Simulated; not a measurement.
# MoPd2: one candidate structure, part 2 of 2

Where does MoPd2 go from the start given, structure listed in a database for this formula (Immm, No. 71)?

DFT r2SCAN, scalar-relativistic, plane waves, PAW. Earlier steps stand in the parts before.

**3. The relaxation**

Input file input.yaml:

```yaml
crystal:
  lattice:
    - [-1.37353637, 1.972034755, 4.11380972]
    - [1.37353637, -1.972034755, 4.11380972]
    - [1.37353637, 1.972034755, -4.11380972]
  atoms:
    - { symbol: Mo, position: [0.0, 0.0, 0.0] }
    - { symbol: Pd, position: [0.33479688, 0.33479688, 0.0] }
    - { symbol: Pd, position: [0.66520312, 0.66520312, 0.0] }
basis:
  ecutwfc: 500
kpoints:
  mp_grid: { grid: [20, 20, 20] }
hamiltonian:
  xc: r2scan
scf:
  occupations: { method: gaussian, width: 0.1 }
output:
  forces: true
  stress: true
  eigenvalues: true
relax:
  adjacent_minimum: "off"
  f_tol: 0.01
  max_steps: 80
  cell: { stress_tol: 0.05 }
```

Started as:

```console
dft run input.yaml --threads 4 --pin off --max-ram 10240MiB --backend cpu --events-out ev --progress --plain --runs-dir out
```

The log of the run:

```text
Warning: RAYON_NUM_THREADS=4 ignored (pool sized by the plan → 4); use --threads N
basis.fft_grid_basis auto: the FFT boxes are laid along the combinations [[1, 0, 1], [0, 1, 1], [0, 0, 1]] of the cell's own vectors, 3.944, 2.747 and 4.764 Å long. The dense box has 30×24×36 points. Along the cell's own vectors, as sized, it would have 36×36×36, 1.80 times as many. Of the 8 symmetry operations that the crystal satisfies within crystal.symmetry.tolerance (time reversal apart; of a slab, those that keep its plane) the dense box along the cell's own vectors carries 8, and the one as laid loses 6 of those. basis.fft_grid_basis: typed keeps the cell's own vectors: state it where this run's energies or levels are differenced outside the engine with another run's, or held beside a run that keeps those vectors.
Engine: dft, x86_64-unknown-linux-gnu
Pseudopotentials: kind: paw
Pseudopotential: Mo, paw, valence charge 14, recommended cutoff 500 eV (meta_gga), Mo.paw
Pseudopotential: Pd, paw, valence charge 18, recommended cutoff 500 eV (meta_gga), Pd.paw
Functional definition: r2SCAN
  parameter k0 = 0.174
  parameter k1 = 0.065
  parameter a1 = 4.9479
  exchange = r2scan_x(k0 = k0, k1 = k1, a1 = a1)
  correlation = r2scan_c
Crystal: 3 atoms, lattice volume = 44.572 Å³
Basis set: ecut = 500 eV, 1109 PW (Γ), FFT grids on a1+a3, a2+a3, a3, exchange–correlation on 120×96×144 points (64 copies of the dense FFT grid, shifted against one another)
Bands: 30, of which v1, the nominal top of the filled ones, is band 25 counted from 1 (24 counted from 0)
Symmetry: 8 space group operations
Space group: Immm (ITA 71), of the structure as read, at distance tolerance 3.5e-5 Å
k-points: 1166 of 8000
Non-local potential: Mo, projectors of the file, l = 0: 3, l = 1: 2, l = 2: 2, l = 3: 1
Non-local potential: Pd, projectors of the file, l = 0: 2, l = 1: 2, l = 2: 2, l = 3: 1
PAW form: soft (Blöchl's): semilocal exchange-correlation on the pseudo side does not see the compensation charge
PAW frozen core: Mo, regenerated for the run's functional (the file was generated under x = pbe(κ = 0.804, μ = 0.2195149727645171), c = pbe(β = 0.06672455060314922))
PAW frozen core: Pd, regenerated for the run's functional (the file was generated under x = pbe(κ = 0.804, μ = 0.2195149727645171), c = pbe(β = 0.06672455060314922))
PAW one-centre angular grid: Mo, 590 points (default); XC on 160 Gauss nodes
PAW one-centre angular grid: Pd, 590 points (default); XC on 160 Gauss nodes
Initial density: superposition of atomic densities (neutral atoms: chi_scale 0, normalization atom), corrected by the library's trained network
Initial wavefunctions: pseudopotential atomic-orbital guess
Functional: x = r2scan, c = r2scan; τ floored in thin density (d = 2e-4 eV/Å³)
SCF iter   1: F=—  HF=-18939.327091 eV  |F-HF|=—  |Δ(HF+E_count)|=         —  Δρ=2.06e-2  dr2=2.47e-1  dr2_τ=5.61e-2  ethr=1.77e-3  ⟨swp⟩=5.5  Hψ=138236  notcnv=0
preconditioner: auto → Kerker (q_TF=auto, 2.781 Å⁻¹)  [metal: Δε(μ)=0.002 eV  Ē_g=6.194 eV  σ=0.100 eV  W_gap=0.01  n_scr=10 (ndim 8)  ℏωp=28.4 eV  f_vac=0.000  D(μ)=1.95/eV (n_scr^D=18)]
SCF iter   2: F=—  HF=-18939.342197 eV  |F-HF|=—  |Δ(HF+E_count)|=   1.51e-2  Δρ=9.93e-3  dr2=2.61e-2  dr2_τ=1.23e-2  ethr=4.93e-4  ⟨swp⟩=2.0  Hψ=49202  notcnv=0  defer=610
SCF iter   3: F=—  HF=-18939.340867 eV  |F-HF|=—  |Δ(HF+E_count)|=   1.33e-3  Δρ=4.83e-3  dr2=4.34e-3  dr2_τ=2.59e-4  ethr=5.21e-5  ⟨swp⟩=2.7  Hψ=58187  notcnv=0  defer=610
SCF iter   4: F=—  HF=-18939.340807 eV  |F-HF|=—  |Δ(HF+E_count)|=   6.05e-5  Δρ=1.17e-3  dr2=3.29e-4  dr2_τ=1.70e-5  ethr=8.68e-6  ⟨swp⟩=2.2  Hψ=60405  notcnv=0  defer=610
SCF iter   5: F=—  HF=-18939.340881 eV  |F-HF|=—  |Δ(HF+E_count)|=   7.41e-5  Δρ=2.63e-4  dr2=2.15e-5  dr2_τ=6.13e-6  ethr=6.58e-7  ⟨swp⟩=2.0  Hψ=49378  notcnv=0  defer=610
SCF iter   6: F=—  HF=-18939.340894 eV  |F-HF|=—  |Δ(HF+E_count)|=   1.27e-5  Δρ=7.85e-5  dr2=2.71e-6  dr2_τ=1.81e-7  ethr=4.30e-8  ⟨swp⟩=2.1  Hψ=53610  notcnv=0  defer=610
SCF iter   7: F=—  HF=-18939.340895 eV  |F-HF|=—  |Δ(HF+E_count)|=   1.46e-6  Δρ=1.62e-5  dr2=1.46e-7  dr2_τ=6.58e-9  ethr=5.42e-9  ⟨swp⟩=2.0  Hψ=49617  notcnv=0  defer=610
SCF iter   8: F=-18939.340895 eV  HF=-18939.340895 eV  |F-HF|=2.89e-9  |Δ(HF+E_count)|=   9.55e-8  Δρ=4.72e-6  dr2=1.07e-8  dr2_τ=4.47e-10  ethr=2.00e-10  ⟨swp⟩=6.1  Hψ=123695  notcnv=0
SCF 1 converged in 8 iterations: F = -18939.340895 eV  dr2 = 1.07e-8
relax step   1: F+E_penalty+E_count = -18939.34089516 eV  Δ(F+E_penalty+E_count) = +0.000e0 eV  max|allowed force component| = 2.452e-2 eV/Å  Δτ_max = 0.0000 Å  P = -0.876 GPa  Ω = 44.572 Å³  (8 SCF iters, dr2 threshold 1.00e-7 eV, accepted)
Crystal: 3 atoms, lattice volume = 44.188 Å³
Basis set: ecut = 500 eV, 1101 PW (Γ), FFT grids on a1+a3, a2+a3, a3, exchange–correlation on 120×96×144 points (64 copies of the dense FFT grid, shifted against one another)
Initial density: handed on by an earlier stage of this run
Initial wavefunctions: those handed on with the density
iter 1 solved again at ethr=1.08e-5 eV; its pass at ethr=3.10e-3 eV (dr2=5.40e-3 eV) is discarded
SCF iter   1: F=—  HF=-18939.333594 eV  |F-HF|=—  |Δ(HF+E_count)|=         —  Δρ=2.68e-3  dr2=5.64e-3  dr2_τ=6.69e-3  ethr=1.08e-5  ⟨swp⟩=2.5  Hψ=153134  notcnv=0
preconditioner: auto → Kerker (q_TF=auto, 2.785 Å⁻¹)  [metal: Δε(μ)=0.001 eV  Ē_g=6.162 eV  σ=0.100 eV  W_gap=0.00  n_scr=10 (ndim 8)  ℏωp=28.5 eV  f_vac=0.000  D(μ)=2.11/eV (n_scr^D=18)]
SCF iter   2: F=—  HF=-18939.341317 eV  |F-HF|=—  |Δ(HF+E_count)|=   7.72e-3  Δρ=1.61e-3  dr2=1.12e-3  dr2_τ=3.54e-4  ethr=1.08e-5  ⟨swp⟩=2.1  Hψ=49623  notcnv=0
SCF iter   3: F=—  HF=-18939.341240 eV  |F-HF|=—  |Δ(HF+E_count)|=   7.64e-5  Δρ=5.47e-4  dr2=9.43e-5  dr2_τ=6.62e-6  ethr=2.25e-6  ⟨swp⟩=1.6  Hψ=43993  notcnv=0
SCF iter   4: F=—  HF=-18939.341257 eV  |F-HF|=—  |Δ(HF+E_count)|=   1.70e-5  Δρ=3.53e-4  dr2=5.45e-5  dr2_τ=4.29e-6  ethr=1.89e-7  ⟨swp⟩=2.0  Hψ=63308  notcnv=0
SCF iter   5: F=—  HF=-18939.341249 eV  |F-HF|=—  |Δ(HF+E_count)|=   8.70e-6  Δρ=1.36e-4  dr2=8.58e-6  dr2_τ=4.06e-7  ethr=1.09e-7  ⟨swp⟩=2.1  Hψ=49363  notcnv=0
SCF iter   6: F=-18939.341247 eV  HF=-18939.341247 eV  |F-HF|=1.26e-7  |Δ(HF+E_count)|=   1.29e-6  Δρ=2.34e-5  dr2=2.74e-7  dr2_τ=9.50e-9  ethr=6.00e-10  ⟨swp⟩=3.4  Hψ=148877  notcnv=0
SCF 2 converged in 6 iterations: F = -18939.341247 eV  dr2 = 2.74e-7
relax step   2: F+E_penalty+E_count = -18939.34124711 eV  Δ(F+E_penalty+E_count) = -3.519e-4 eV  max|allowed force component| = 2.701e-3 eV/Å  Δτ_max = 0.0026 Å  P = +1.183 GPa  Ω = 44.188 Å³  energy of the carried Pulay correction = +4.981e-4 eV  (6 SCF iters, dr2 threshold 3.00e-7 eV, rejected (line search))
Crystal: 3 atoms, lattice volume = 44.413 Å³
iter 1 solved again at ethr=3.58e-6 eV; its pass at ethr=3.10e-3 eV (dr2=1.79e-3 eV) is discarded
SCF iter   1: F=—  HF=-18939.339372 eV  |F-HF|=—  |Δ(HF+E_count)|=         —  Δρ=1.57e-3  dr2=1.95e-3  dr2_τ=1.92e-3  ethr=3.58e-6  ⟨swp⟩=2.5  Hψ=153617  notcnv=0
preconditioner: auto → Kerker (q_TF=auto, 2.783 Å⁻¹)  [metal: Δε(μ)=0.003 eV  Ē_g=6.137 eV  σ=0.100 eV  W_gap=0.01  n_scr=10 (ndim 8)  ℏωp=28.4 eV  f_vac=0.000  D(μ)=2.10/eV (n_scr^D=18)]
SCF iter   2: F=—  HF=-18939.341753 eV  |F-HF|=—  |Δ(HF+E_count)|=   2.38e-3  Δρ=9.64e-4  dr2=4.09e-4  dr2_τ=1.25e-4  ethr=3.58e-6  ⟨swp⟩=2.0  Hψ=49229  notcnv=0
SCF iter   3: F=—  HF=-18939.341722 eV  |F-HF|=—  |Δ(HF+E_count)|=   3.03e-5  Δρ=3.12e-4  dr2=3.08e-5  dr2_τ=2.29e-6  ethr=8.18e-7  ⟨swp⟩=1.4  Hψ=40444  notcnv=0
SCF iter   4: F=—  HF=-18939.341726 eV  |F-HF|=—  |Δ(HF+E_count)|=   3.64e-6  Δρ=2.25e-4  dr2=2.16e-5  dr2_τ=1.94e-6  ethr=6.15e-8  ⟨swp⟩=2.0  Hψ=64232  notcnv=0
SCF iter   5: F=—  HF=-18939.341723 eV  |F-HF|=—  |Δ(HF+E_count)|=   3.07e-6  Δρ=9.07e-5  dr2=3.76e-6  dr2_τ=1.67e-7  ethr=4.32e-8  ⟨swp⟩=2.2  Hψ=49462  notcnv=0
SCF iter   6: F=—  HF=-18939.341722 eV  |F-HF|=—  |Δ(HF+E_count)|=   1.31e-6  Δρ=1.29e-5  dr2=8.24e-8  dr2_τ=3.33e-9  ethr=7.53e-9  ⟨swp⟩=2.0  Hψ=49706  notcnv=0
SCF iter   7: F=—  HF=-18939.341722 eV  |F-HF|=—  |Δ(HF+E_count)|=   1.36e-8  Δρ=2.45e-6  dr2=2.34e-9  dr2_τ=1.08e-10  ethr=1.65e-10  ⟨swp⟩=2.0  Hψ=50580  notcnv=0
SCF iter   8: F=—  HF=-18939.341722 eV  |F-HF|=—  |Δ(HF+E_count)|=   2.25e-9  Δρ=6.39e-7  dr2=1.66e-10  dr2_τ=8.86e-12  ethr=4.67e-12  ⟨swp⟩=2.0  Hψ=53628  notcnv=0
SCF iter   9: F=-18939.341722 eV  HF=-18939.341722 eV  |F-HF|=1.46e-11  |Δ(HF+E_count)|=  1.53e-10  Δρ=1.87e-7  dr2=1.52e-11  dr2_τ=6.96e-13  ethr=1.00e-12  ⟨swp⟩=6.0  Hψ=156070  notcnv=0
SCF 3 converged in 9 iterations: F = -18939.341722 eV  dr2 = 1.52e-11
relax step   3: F+E_penalty+E_count = -18939.34172160 eV  Δ(F+E_penalty+E_count) = -8.264e-4 eV  max|allowed force component| = 7.614e-3 eV/Å  Δτ_max = 0.0016 Å  P = -0.040 GPa  Ω = 44.413 Å³  energy of the carried Pulay correction = +2.060e-4 eV  (9 SCF iters, accepted)
Crystal: 3 atoms, lattice volume = 44.398 Å³
iter 1 solved again at ethr=2.17e-8 eV; its pass at ethr=3.10e-3 eV (dr2=1.09e-5 eV) is discarded
SCF iter   1: F=—  HF=-18939.341667 eV  |F-HF|=—  |Δ(HF+E_count)|=         —  Δρ=1.46e-4  dr2=9.39e-6  dr2_τ=1.15e-4  ethr=2.17e-8  ⟨swp⟩=2.9  Hψ=156073  notcnv=0
preconditioner: auto → Kerker (q_TF=auto, 2.783 Å⁻¹)  [metal: Δε(μ)=0.001 eV  Ē_g=6.134 eV  σ=0.100 eV  W_gap=0.01  n_scr=10 (ndim 8)  ℏωp=28.4 eV  f_vac=0.000  D(μ)=2.11/eV (n_scr^D=18)]
SCF iter   2: F=—  HF=-18939.341769 eV  |F-HF|=—  |Δ(HF+E_count)|=   1.03e-4  Δρ=9.37e-5  dr2=2.42e-6  dr2_τ=4.82e-7  ethr=1.88e-8  ⟨swp⟩=2.0  Hψ=64284  notcnv=0
SCF iter   3: F=—  HF=-18939.341770 eV  |F-HF|=—  |Δ(HF+E_count)|=   1.49e-7  Δρ=5.73e-5  dr2=8.96e-7  dr2_τ=5.42e-8  ethr=4.84e-9  ⟨swp⟩=1.1  Hψ=35779  notcnv=0
SCF iter   4: F=—  HF=-18939.341770 eV  |F-HF|=—  |Δ(HF+E_count)|=   2.40e-7  Δρ=1.22e-5  dr2=7.41e-8  dr2_τ=2.22e-8  ethr=1.79e-9  ⟨swp⟩=2.0  Hψ=49876  notcnv=0
SCF iter   5: F=-18939.341770 eV  HF=-18939.341770 eV  |F-HF|=2.35e-9  |Δ(HF+E_count)|=   3.98e-9  Δρ=4.59e-6  dr2=8.65e-9  dr2_τ=9.00e-10  ethr=5.39e-11  ⟨swp⟩=4.0  Hψ=117032  notcnv=0
SCF 4 converged in 5 iterations: F = -18939.341770 eV  dr2 = 8.65e-9
relax step   4: F+E_penalty+E_count = -18939.34176989 eV  Δ(F+E_penalty+E_count) = -4.828e-5 eV  max|allowed force component| = 2.548e-3 eV/Å  Δτ_max = 0.0005 Å  P = +0.034 GPa  Ω = 44.398 Å³  energy of the carried Pulay correction = +2.249e-4 eV  (5 SCF iters, dr2 threshold 2.69e-8 eV, accepted)
Crystal: 3 atoms, lattice volume = 44.404 Å³
iter 1 solved again at ethr=5.70e-9 eV; its pass at ethr=3.10e-3 eV (dr2=2.85e-6 eV) is discarded
SCF iter   1: F=—  HF=-18939.341742 eV  |F-HF|=—  |Δ(HF+E_count)|=         —  Δρ=7.49e-5  dr2=2.74e-6  dr2_τ=2.89e-5  ethr=5.70e-9  ⟨swp⟩=2.8  Hψ=153895  notcnv=0
preconditioner: auto → Kerker (q_TF=auto, 2.783 Å⁻¹)  [metal: Δε(μ)=0.002 eV  Ē_g=6.133 eV  σ=0.100 eV  W_gap=0.01  n_scr=10 (ndim 8)  ℏωp=28.4 eV  f_vac=0.000  D(μ)=2.11/eV (n_scr^D=18)]
SCF iter   2: F=—  HF=-18939.341766 eV  |F-HF|=—  |Δ(HF+E_count)|=   2.37e-5  Δρ=4.93e-5  dr2=8.82e-7  dr2_τ=1.65e-7  ethr=5.49e-9  ⟨swp⟩=2.0  Hψ=64265  notcnv=0
SCF iter   3: F=—  HF=-18939.341766 eV  |F-HF|=—  |Δ(HF+E_count)|=   2.33e-8  Δρ=2.90e-5  dr2=1.80e-7  dr2_τ=1.19e-8  ethr=1.76e-9  ⟨swp⟩=1.0  Hψ=34980  notcnv=0
SCF iter   4: F=-18939.341766 eV  HF=-18939.341766 eV  |F-HF|=1.44e-9  |Δ(HF+E_count)|=   7.54e-8  Δρ=5.21e-6  dr2=1.21e-8  dr2_τ=4.47e-9  ethr=2.80e-11  ⟨swp⟩=3.0  Hψ=147569  notcnv=0
SCF 5 converged in 4 iterations: F = -18939.341766 eV  dr2 = 1.21e-8
relax step   5: F+E_penalty+E_count = -18939.34176577 eV  Δ(F+E_penalty+E_count) = +4.123e-6 eV  max|allowed force component| = 9.864e-4 eV/Å  Δτ_max = 0.0003 Å  P = -0.002 GPa  Ω = 44.404 Å³  energy of the carried Pulay correction = +2.169e-4 eV  (4 SCF iters, dr2 threshold 1.40e-8 eV, accepted)
Basis set: ecut = 500 eV, 1101 PW (Γ), FFT grids on a1+a3, a2+a3, a3, exchange–correlation on 120×80×144 points (64 copies of the dense FFT grid, shifted against one another)
Initial wavefunctions: pseudopotential atomic-orbital guess (no wavefunctions were taken with the density)
iter 1 solved again at ethr=7.72e-9 eV; its pass at ethr=3.10e-3 eV (dr2=3.86e-6 eV) is discarded
SCF iter   1: F=—  HF=-18939.341553 eV  |F-HF|=—  |Δ(HF+E_count)|=         —  Δρ=2.15e-5  dr2=4.06e-8  dr2_τ=1.90e-7  ethr=7.72e-9  ⟨swp⟩=3.8  Hψ=243285  notcnv=0
preconditioner: auto → Kerker (q_TF=auto, 2.783 Å⁻¹)  [metal: Δε(μ)=0.001 eV  Ē_g=6.133 eV  σ=0.100 eV  W_gap=0.00  n_scr=10 (ndim 8)  ℏωp=28.4 eV  f_vac=0.000  D(μ)=2.11/eV (n_scr^D=18)]
SCF iter   2: F=—  HF=-18939.341553 eV  |F-HF|=—  |Δ(HF+E_count)|=  8.69e-10  Δρ=1.12e-5  dr2=1.24e-8  dr2_τ=8.27e-9  ethr=8.13e-11  ⟨swp⟩=2.1  Hψ=51610  notcnv=0
SCF iter   3: F=—  HF=-18939.341553 eV  |F-HF|=—  |Δ(HF+E_count)|=   1.68e-8  Δρ=2.95e-6  dr2=4.80e-9  dr2_τ=5.90e-10  ethr=2.49e-11  ⟨swp⟩=2.0  Hψ=50345  notcnv=0
SCF iter   4: F=—  HF=-18939.341553 eV  |F-HF|=—  |Δ(HF+E_count)|=  1.93e-10  Δρ=1.25e-6  dr2=6.27e-10  dr2_τ=9.53e-11  ethr=9.61e-12  ⟨swp⟩=1.8  Hψ=51464  notcnv=0
SCF iter   5: F=—  HF=-18939.341553 eV  |F-HF|=—  |Δ(HF+E_count)|=  3.35e-10  Δρ=4.10e-7  dr2=1.14e-10  dr2_τ=6.77e-12  ethr=1.25e-12  ⟨swp⟩=2.0  Hψ=50142  notcnv=0
SCF iter   6: F=-18939.341553 eV  HF=-18939.341553 eV  |F-HF|=7.28e-12  |Δ(HF+E_count)|=  4.00e-11  Δρ=9.77e-8  dr2=4.53e-12  dr2_τ=2.67e-13  ethr=1.00e-12  ⟨swp⟩=6.0  Hψ=150997  notcnv=0
SCF 6 converged in 6 iterations: F = -18939.341553 eV  dr2 = 4.53e-12
relax step   6: F+E_penalty+E_count = -18939.34155303 eV  Δ(F+E_penalty+E_count) = +2.127e-4 eV  max|allowed force component| = 9.774e-4 eV/Å  Δτ_max = 0.0000 Å  P = -0.005 GPa  Ω = 44.404 Å³  stress off target by 1.48e-2 GPa  SCF on the basis re-selected at this cell (its energy is not comparable with the rows above)  (6 SCF iters)
basis re-selected at this cell: Δ(F+E_penalty+E_count) = +2.127e-4 eV, ΔP = -0.003 GPa vs the last step (what re-selecting the basis moved, of the pressure what is left beyond the Pulay correction that the steps carried, after the strain that the cell walked since its last selection, with what the two solves' SCF thresholds leave and, on support functions, any second-order correction that the steps lacked; it is no measure of the basis error at this ecutwfc). The dense FFT grid was sized anew with the basis: this SCF ran on 30×20×36 points, the steps before it on 30×24×36, so part of this shift can come from that change (see relax.cell in the input reference). This SCF's stress stands 1.48e-2 GPa from its target on what of the cell is left free (relax.cell.stress_tol is 5.00e-2 GPa) and its largest allowed force component is 9.77e-4 eV/Å (relax.f_tol is 1.00e-2 eV/Å): within both
SCF converged after 6 iterations
Free energy (F): -18939.341553 eV
Harris-Foulkes:  -18939.341553 eV  (|F-HF|=7.28e-12)
Internal energy: -18939.330998 eV  (E = F + TS)
E sigma→0 (E₀):  -18939.336276 eV
Entropy (-TS):   -0.010555 eV (-3.518 meV/atom)
Fermi energy:    21.010733 eV
--- Per-component energies (eV) ---
  E_band       = -362.635345
  E_kinetic    = 1469.402695
  E_local      = -4344.178007  (includes V_loc(G=0)·N_el)
  E_nonlocal   = 574.140479
  E_hartree    = 1723.583735
  E_xc         = -500.074144
  E_vxc        = -723.478078  (∫ρ·V_xc dr)
  E_paw        = -10759.511371  (= ΣΔE_a)
  E_vpaw       = -837.393778  (= ΣTr[D̂ρ^β])
  E_aug_tail   = 0.000227  (compensation charges beyond the density's cutoff)
  E_vtau       = 51.703621  (kinetic-family band-sum trace: ∫τ·v_τ [+ j·A + Jᵃ·Aᵃ] dr)
  E_ewald      = -7101.569235
  E_core_change = -1.125377  (= ΣΔE_core)
  E_smearing   = -0.010555  (= −TS)
  E_closure    = 0.000000  (closes the sum)
  Σ components = -18939.341553   (vs F -18939.341553, Δ=0.00e0)
--- Forces (eV/Å), atoms counted from 1 ---
  atom   1  Mo     0.00000000     0.00000000     0.00000000
  atom   2  Pd    -0.00000000     0.00000000     0.00097743
  atom   3  Pd     0.00000000     0.00000000    -0.00097743
  max |Σ_I F_I| component: 1.02e-28 eV/Å
--- Stress (GPa, compression-positive) ---
       -0.002511       0.000000       0.000000
        0.000000       0.002708      -0.000000
        0.000000      -0.000000      -0.014829
  P = ⅓ Tr σ = -0.0049 GPa (-0.049 kbar)
--- Band table (eV; the first three rows and the last of 1166) ---
  k-point 0: bands = ["-66.3546", "-66.3078", "-42.3713", "-31.3879", "-31.3213", "-31.1851", "-31.1465", "-31.0384", "-30.9780", "-15.7469", "-15.6947", "-15.0926", "12.9891", "15.6846", "16.0847", "16.4982", "16.7984", "17.2425", "17.3102", "17.6197", "18.1579", "18.6283", "18.8389", "19.2250", "19.5795", "20.0375", "22.4171", "23.1577", "26.8459", "28.8859"]
  k-point 1: bands = ["-66.3536", "-66.3078", "-42.3686", "-31.3874", "-31.3198", "-31.1847", "-31.1474", "-31.0428", "-30.9847", "-15.7441", "-15.6928", "-15.1173", "13.0901", "15.7359", "16.1368", "16.4902", "16.7416", "17.2430", "17.2541", "17.6160", "18.1976", "18.6606", "18.7546", "18.9322", "19.9540", "20.0679", "22.3414", "23.1207", "26.9868", "28.8576"]
  k-point 2: bands = ["-66.3509", "-66.3075", "-42.3605", "-31.3858", "-31.3151", "-31.1842", "-31.1505", "-31.0552", "-31.0037", "-15.7361", "-15.6872", "-15.1887", "13.3823", "15.8811", "16.2737", "16.4582", "16.5662", "17.1828", "17.2289", "17.5617", "18.2785", "18.3972", "18.7944", "18.8746", "20.1529", "20.3769", "22.1475", "22.9961", "27.3703", "28.7723"]
  k-point 1165: bands = ["-66.3427", "-66.3197", "-42.3730", "-31.3378", "-31.3131", "-31.2550", "-31.1302", "-31.0502", "-30.9663", "-15.7579", "-15.6914", "-15.0915", "14.6085", "14.9935", "15.3032", "15.5142", "16.4377", "17.2604", "17.4556", "18.0596", "18.1876", "18.9531", "19.0305", "19.0741", "19.8692", "22.3039", "22.6178", "23.0009", "23.3071", "23.8883"]
--- Relaxed structure (5 steps of the walk, 4 accepted, 1 SCFs on fresh bases) ---
  F+E_penalty+E_count = -18939.34155303 eV   max|allowed force component| = 9.774e-4 eV/Å   (the final SCF, on the basis selected at the relaxed cell)
  cell:  # Å, volume = 44.4044 Å³
    - [-1.3700723726137576, 1.9742544896671452, 4.104115800966183]
    - [1.3700723726137576, -1.9742544896671452, 4.104115800966183]
    - [1.3700723726137576, 1.9742544896671452, -4.104115800966183]
  atoms:
    - { symbol: Mo, position: [-2.1962654373926313e-21, -2.1962654373926938e-21, -5.581105714119333e-35] }
    - { symbol: Pd, position: [0.33451715267244375, 0.33451715267244375, 9.61905126522472e-35] }
    - { symbol: Pd, position: [0.6654828473275564, 0.6654828473275564, 1.1112334248819137e-34] }
```

Run time: 3.1 min. Hardware: 4 threads of Intel Xeon Platinum 8375C at 2.90GHz (Ice Lake), shared host; peak memory 1.7 GiB.

Step by step:

```
step  energy from step 1 (eV/cell)  largest force component (eV/Å)  pressure (GPa)  volume (Å³)
   1                        0.0000                          0.0245           -0.88        44.57
   2                       -0.0004                          0.0027            1.18        44.19
   3                       -0.0008                          0.0076           -0.04        44.41
   4                       -0.0009                          0.0025            0.03        44.40
   5                       -0.0009                          0.0010            0.00        44.40
   6                       -0.0007                          0.0010            0.00        44.40
```

Step 1 is the start. Step 6 repeats the geometry before it on a plane-wave basis chosen anew for that cell, so its energy need not be comparable with the rows above. Step 2 was tried and not accepted.

Lengths and angles in the start's conventional setting:

|  | before | after | change |
| --- | --- | --- | --- |
| a (Å) | 2.747 | 2.740 | -0.3 % |
| b (Å) | 3.944 | 3.949 | +0.1 % |
| c (Å) | 8.228 | 8.208 | -0.2 % |
| volume (Å³/atom) | 14.86 | 14.80 | -0.4 % |
| shortest distance (Å) | 2.718 | 2.717 | -0.1 % |
| space group (0.01 Å) | Immm | Immm | same |

Forces and stress were held to the start's 8 operations: a distortion of lower symmetry was not tested.

**4. Results**

The summary covers parts 1 to 2. Changes of volume or cell count from the first structure of part 1.

Formation energies count from the elements, computed with the same settings in runs not shown here.

| quantity | value |
| --- | --- |
| cell (conventional) | a = 2.740 Å, b = 3.949 Å, c = 8.208 Å, α = 90.00°, β = 90.00°, γ = 90.00° |
| space group | Immm (No. 71) |
| volume | 14.80 Å³/atom |
| gap on the mesh | none (metal) |
| formation energy from the elements | -0.079 eV/atom |

What this shows: The space group stayed Immm, and from the first guess the volume went from 14.86 to 14.80 Å³/atom. With -0.08 eV/atom it lies under the elements, which doesn't yet make it stable against other compounds of them.
